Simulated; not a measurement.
# V(CO)6 (C₆O₆V) (doublet): single points with varied inputs

How do the results and run time of V(CO)6 (C₆O₆V) (doublet) respond when the settings are drawn wide?

The runs use an electronic-structure code, Gaussian basis; the settings change from run to run.

## Step 1: The relaxed structure

An earlier PBE-D4/def2-SVP relaxation fixed the geometry.

13 atoms, charge 0, spin multiplicity 2.

Atoms are counted from 1 here; the program's logs count them from 0.

Bond lengths: V1–C2 1.988 Å, V1–C4 1.988 Å, V1–C6 1.988 Å, V1–C8 1.988 Å, V1–C10 1.988 Å, V1–C12 1.989 Å, C2–O3 1.158 Å, C4–O5 1.158 Å, C6–O7 1.158 Å, C8–O9 1.158 Å, C10–O11 1.158 Å, C12–O13 1.158 Å. Angles: C2–V1–C4 179.8°, C2–V1–C6 94.3°, C2–V1–C8 85.9°, C2–V1–C10 94.0°, C2–V1–C12 86.0°, C4–V1–C6 85.8°, C4–V1–C8 94.0°, C4–V1–C10 85.9°, C4–V1–C12 94.1°, C6–V1–C8 179.8°, C6–V1–C10 94.1°, C6–V1–C12 85.9°, C8–V1–C10 86.0°, C8–V1–C12 94.1°, C10–V1–C12 180.0°, V1–C2–O3 179.3°, V1–C4–O5 179.4°, V1–C6–O7 179.2° and more.

## Step 2: BHLYP/def2-mTZVP

This run has restricted open-shell orbitals, atoms shaken by 0.08 Å, D3(BJ) with three-body dispersion.

The input, in.yaml:

```yaml
crystal:
  periodic: [false, false, false]
  atoms:
    - {symbol: V, position_ang: [0.114860, 0.031269, -0.114554]}
    - {symbol: C, position_ang: [-0.057472, -0.151242, 2.067758]}
    - {symbol: O, position_ang: [-0.216558, -0.180723, 3.230401]}
    - {symbol: C, position_ang: [0.036963, 0.138868, -1.977884]}
    - {symbol: O, position_ang: [0.171950, 0.186197, -3.211237]}
    - {symbol: C, position_ang: [1.924412, -0.119910, -0.097764]}
    - {symbol: O, position_ang: [3.124051, -0.239005, 0.008344]}
    - {symbol: C, position_ang: [-2.087362, 0.215792, 0.139141]}
    - {symbol: O, position_ang: [-3.150255, -0.022528, 0.121279]}
    - {symbol: C, position_ang: [-0.031989, 2.080749, -0.023893]}
    - {symbol: O, position_ang: [-0.264401, 3.120847, -0.094845]}
    - {symbol: C, position_ang: [0.267164, -2.070813, 0.115402]}
    - {symbol: O, position_ang: [0.212216, -3.004082, 0.075287]}
basis:
  gaussian: {orbitals: def2-mTZVP}
magnetization: {spin_polarized: false, initial_magnetization: 1}
hamiltonian: {xc: {name: BHLYP}, dispersion: d3bjatm}
scf: {omitted_lower_state_checks: [starts]}
output: {forces: true}
```

Command:

```
$ dft run in.yaml --threads 4 --pin off --events-out ev --progress --plain --max-ram 9574MiB
```

What it wrote, shortened:

```text
Functional definition: BHLYP
  name "BHLYP"
  cite "Becke, J. Chem. Phys. 98, 1372 (1993) doi:10.1063/1.464304"
  cite "Becke, Phys. Rev. A 38, 3098 (1988) doi:10.1103/PhysRevA.38.3098"
  cite "Lee, Yang & Parr, Phys. Rev. B 37, 785 (1988) doi:10.1103/PhysRevB.37.785"
[...]
2665 factors; integrals over basis functions are off by at most 1.2e-3 eV
[...]
mean field -44181.46111416 eV, -1623.6387486753 hartree, gradient 7.5e-7 eV, S^2 0.750000; 0 other end points of the search recorded, 0 dependent functions left out
[...]
reference -44181.46133551 eV, -1623.6387568100 hartree; 54, 53 occupied and 237, 238 virtual orbitals, 2665 factors
Total energy: -44182.20603337 eV, -1623.6661239514 hartree
Atom 0 at     0.114860     0.031269    -0.114554 Å, force    -4.154269     0.326916     4.314184 eV/Å
Atom 1 at    -0.057472    -0.151242     2.067758 Å, force    -0.513993     0.385704     4.542922 eV/Å
Atom 2 at    -0.216558    -0.180723     3.230401 Å, force     0.746625    -0.006270    -5.470676 eV/Å
Atom 3 at     0.036963     0.138868    -1.977884 Å, force     2.178568     0.141653    -9.775727 eV/Å
Atom 4 at     0.171950     0.186197    -3.211237 Å, force    -1.343984    -0.231259     8.309537 eV/Å
Atom 5 at     1.924412    -0.119910    -0.097764 Å, force     9.200915    -0.491463    -0.069926 eV/Å
Atom 6 at     3.124051    -0.239005     0.008344 Å, force    -6.232877     0.599713    -0.573292 eV/Å
Atom 7 at    -2.087362     0.215792     0.139141 Å, force     4.956668    -0.136991    -0.491712 eV/Å
Atom 8 at    -3.150255    -0.022528     0.121279 Å, force    -4.487389    -0.506797     0.138011 eV/Å
Atom 9 at    -0.031989     2.080749    -0.023893 Å, force     1.880495    -8.400842     0.043520 eV/Å
Atom 10 at    -0.264401     3.120847    -0.094845 Å, force    -1.700822     8.622924    -0.359789 eV/Å
Atom 11 at     0.267164    -2.070813     0.115402 Å, force     1.812126    47.197282     1.044154 eV/Å
Atom 12 at     0.212216    -3.004082     0.075287 Å, force    -2.342064   -47.500572    -1.651208 eV/Å
Dipole moment:    -0.628739    -0.215809     0.558358 e Å
Checks for a lower state left out: starts
```

Wall time 48 s (4 threads of Intel Xeon Platinum 8375C at 2.90GHz, shared host); peak memory 1.6 GiB.

Largest force 47.587 eV/Å, dipole 4.17 D.

## Step 3: PBE0/pcseg-2

This run has atoms shaken by 0.15 Å, a point charge of 2.00 e beside it.

The input, in.yaml:

```yaml
crystal:
  periodic: [false, false, false]
  atoms:
    - {symbol: V, position_ang: [0.084018, -0.043158, -0.335990]}
    - {symbol: C, position_ang: [-0.029693, 0.032757, 1.870490]}
    - {symbol: O, position_ang: [-0.073040, -0.253220, 3.004285]}
    - {symbol: C, position_ang: [-0.011063, 0.117970, -2.016747]}
    - {symbol: O, position_ang: [0.052323, 0.014928, -3.268739]}
    - {symbol: C, position_ang: [1.973592, -0.371473, -0.118496]}
    - {symbol: O, position_ang: [3.169336, 0.036101, -0.277627]}
    - {symbol: C, position_ang: [-1.759105, 0.082688, 0.231200]}
    - {symbol: O, position_ang: [-3.027305, 0.020948, 0.197088]}
    - {symbol: C, position_ang: [0.012639, 1.910949, -0.154421]}
    - {symbol: O, position_ang: [-0.050613, 3.124567, -0.066569]}
    - {symbol: C, position_ang: [0.032367, -1.964963, 0.023932]}
    - {symbol: O, position_ang: [0.026257, -3.079278, 0.168260]}
basis:
  gaussian: {orbitals: pcseg-2, point_charges: [{charge: 2.00, position_ang: [6.873, 0.099, 0.685]}]}
magnetization: {spin_polarized: true, initial_magnetization: 1}
hamiltonian: {xc: {name: PBE0}}
```

The command is unchanged.

What it wrote, shortened:

```text
Functional definition: PBE0
  name "PBE0"
  cite "Adamo & Barone, J. Chem. Phys. 110, 6158 (1999) doi:10.1063/1.478522"
  cite "Perdew, Burke & Ernzerhof, Phys. Rev. Lett. 77, 3865 (1996) doi:10.1103/PhysRevLett.77.3865"
  parent pbe
[...]
2427 factors; their error is unknown
[...]
mean field -44169.93324462 eV, -1623.2151072836 hartree, gradient 9.7e-6 eV, S^2 0.768563; 6 other end points of the search recorded, 0 dependent functions left out
reference -44169.93328038 eV, -1623.2151085977 hartree; 54, 53 occupied and 362, 363 virtual orbitals, 2427 factors
Total energy: -44169.93328038 eV, -1623.2151085977 hartree
```

Run time: 1.9 min. Hardware: 4 threads of Intel Xeon Platinum 8375C at 2.90GHz, shared host; peak memory 4.3 GiB.

⟨S²⟩ 0.769.

## Step 4: B3LYP/cc-pVTZ

Set apart from the defaults: a point charge of 2.00 e beside it, D3(BJ) with three-body dispersion, the search for lower states set to full.

The input, in.yaml:

```yaml
crystal:
  periodic: [false, false, false]
  atoms:
    - {symbol: V, position_ang: [0.000962, -0.000782, 0.001555]}
    - {symbol: C, position_ang: [-0.082886, -0.074766, 1.986852]}
    - {symbol: O, position_ang: [-0.144491, -0.123466, 3.141726]}
    - {symbol: C, position_ang: [0.080507, 0.076803, -1.983230]}
    - {symbol: O, position_ang: [0.135373, 0.131447, -3.138226]}
    - {symbol: C, position_ang: [1.987026, -0.064441, -0.066191]}
    - {symbol: O, position_ang: [3.142523, -0.109031, -0.118952]}
    - {symbol: C, position_ang: [-1.985151, 0.061563, 0.063311]}
    - {symbol: O, position_ang: [-3.141014, 0.106326, 0.107594]}
    - {symbol: C, position_ang: [-0.078740, 1.984639, -0.066477]}
    - {symbol: O, position_ang: [-0.132998, 3.139915, -0.114386]}
    - {symbol: C, position_ang: [0.081925, -1.986469, 0.069943]}
    - {symbol: O, position_ang: [0.136955, -3.141737, 0.116490]}
basis:
  gaussian: {orbitals: cc-pVTZ, point_charges: [{charge: 2.00, position_ang: [6.983, -0.135, -0.128]}]}
magnetization: {spin_polarized: true, initial_magnetization: 1}
hamiltonian: {xc: {name: B3LYP}, dispersion: d3bjatm}
scf: {lower_state_search: full}
output: {forces: true}
```

The command is unchanged.

What it wrote, shortened:

```text
Functional definition: B3LYP
  name "B3LYP"
  cite "Stephens, Devlin, Chabalowski & Frisch, J. Phys. Chem. 98, 11623 (1994) doi:10.1021/j100096a001"
  cite "Becke, Phys. Rev. A 38, 3098 (1988) doi:10.1103/PhysRevA.38.3098"
  cite "Lee, Yang & Parr, Phys. Rev. B 37, 785 (1988) doi:10.1103/PhysRevB.37.785"
  cite "Vosko, Wilk & Nusair, Can. J. Phys. 58, 1200 (1980) doi:10.1139/p80-159"
[...]
2557 factors; their error is unknown
[...]
mean field -44201.32522075 eV, -1624.3687411283 hartree, gradient 8.6e-6 eV, S^2 0.756186; 12 other end points of the search recorded, 0 dependent functions left out
[...]
reference -44201.32558364 eV, -1624.3687544642 hartree; 54, 53 occupied and 374, 375 virtual orbitals, 2557 factors
Total energy: -44202.23246678 eV, -1624.4020818048 hartree
Atom 0 at     0.000962    -0.000782     0.001555 Å, force     1.535065    -0.104282    -0.094701 eV/Å
[...]
Atom 3 at     0.080507     0.076803    -1.983230 Å, force    -0.047701     0.109231    -2.743227 eV/Å
Atom 4 at     0.135373     0.131447    -3.138226 Å, force    -0.017949    -0.104720     2.245641 eV/Å
Atom 5 at     1.987026    -0.064441    -0.066191 Å, force    -1.354431     0.038367     0.031570 eV/Å
Atom 6 at     3.142523    -0.109031    -0.118952 Å, force     1.187612    -0.047303    -0.040438 eV/Å
Atom 7 at    -1.985151     0.061563     0.063311 Å, force    -3.204575     0.063018     0.061450 eV/Å
Atom 8 at    -3.141014     0.106326     0.107594 Å, force     2.667887    -0.084552    -0.083271 eV/Å
Atom 9 at    -0.078740     1.984639    -0.066477 Å, force    -0.284914     2.891317     0.020036 eV/Å
Atom 10 at    -0.132998     3.139915    -0.114386 Å, force     0.165113    -2.349324     0.066371 eV/Å
Atom 11 at     0.081925    -1.986469     0.069943 Å, force    -0.050924    -2.738242     0.087643 eV/Å
Atom 12 at     0.136955    -3.141737     0.116490 Å, force    -0.016634     2.243494    -0.085827 eV/Å
Dipole moment:    -0.973005     0.044330     0.047525 e Å
```

Wall time 3.8 min (4 threads of Intel Xeon Platinum 8375C at 2.90GHz, shared host); peak memory 3.8 GiB.

Largest force 3.206 eV/Å, dipole 4.68 D, ⟨S²⟩ 0.756.

## Step 5: PBE0/def2-TZVP

This run has multiplicity 4.

Edit in.yaml of step 4 so:

```diff
@@ -17,6 +17,5 @@
 basis:
-  gaussian: {orbitals: cc-pVTZ, point_charges: [{charge: 2.00, position_ang: [6.983, -0.135, -0.128]}]}
-magnetization: {spin_polarized: true, initial_magnetization: 1}
-hamiltonian: {xc: {name: B3LYP}, dispersion: d3bjatm}
-scf: {lower_state_search: full}
-output: {forces: true}
+  gaussian: {orbitals: def2-TZVP}
+magnetization: {spin_polarized: true, initial_magnetization: 3}
+hamiltonian: {xc: {name: PBE0}}
+scf: {omitted_lower_state_checks: [starts]}
```

Same command.

What it wrote, shortened:

```text
Functional definition: PBE0
  name "PBE0"
  cite "Adamo & Barone, J. Chem. Phys. 110, 6158 (1999) doi:10.1063/1.478522"
  cite "Perdew, Burke & Ernzerhof, Phys. Rev. Lett. 77, 3865 (1996) doi:10.1103/PhysRevLett.77.3865"
  parent pbe
[...]
2493 factors; their error is unknown
[...]
mean field -44171.35804937 eV, -1623.2674678923 hartree, gradient 9.3e-6 eV, S^2 3.767712; 0 other end points of the search recorded, 0 dependent functions left out
reference -44171.35808400 eV, -1623.2674691651 hartree; 55, 52 occupied and 362, 365 virtual orbitals, 2493 factors
Total energy: -44171.35808400 eV, -1623.2674691651 hartree
Checks for a lower state left out: starts
```

It took 1.7 min on 4 threads of Intel Xeon Platinum 8375C at 2.90GHz, shared host; peak memory 4.3 GiB.

⟨S²⟩ 3.768.

## Step 6: The runs in one table

```
           level  charge  multiplicity               geometry  functions  energy (eV)     time
BHLYP/def2-mTZVP       0             2                 shaken        291   -44182.206     48 s
    PBE0/pcseg-2       0             2   shaken, point charge        416   -44169.933  1.9 min
   B3LYP/cc-pVTZ       0             2  relaxed, point charge        428   -44202.232  3.8 min
  PBE0/def2-TZVP       0             4                relaxed        417   -44171.358  1.7 min
```

## Step 7: Summary of results

| quantity | value |
| --- | --- |
| runs | 4 |
| quickest | BHLYP/def2-mTZVP, 48 s |
| slowest | B3LYP/cc-pVTZ, 3.8 min |

**Reading.** The runs differ in state or geometry as well as level, so their energies can't be set against each other. B3LYP/cc-pVTZ took 5 times as long as BHLYP/def2-mTZVP. The jobs differ in tasks and options as well as level.
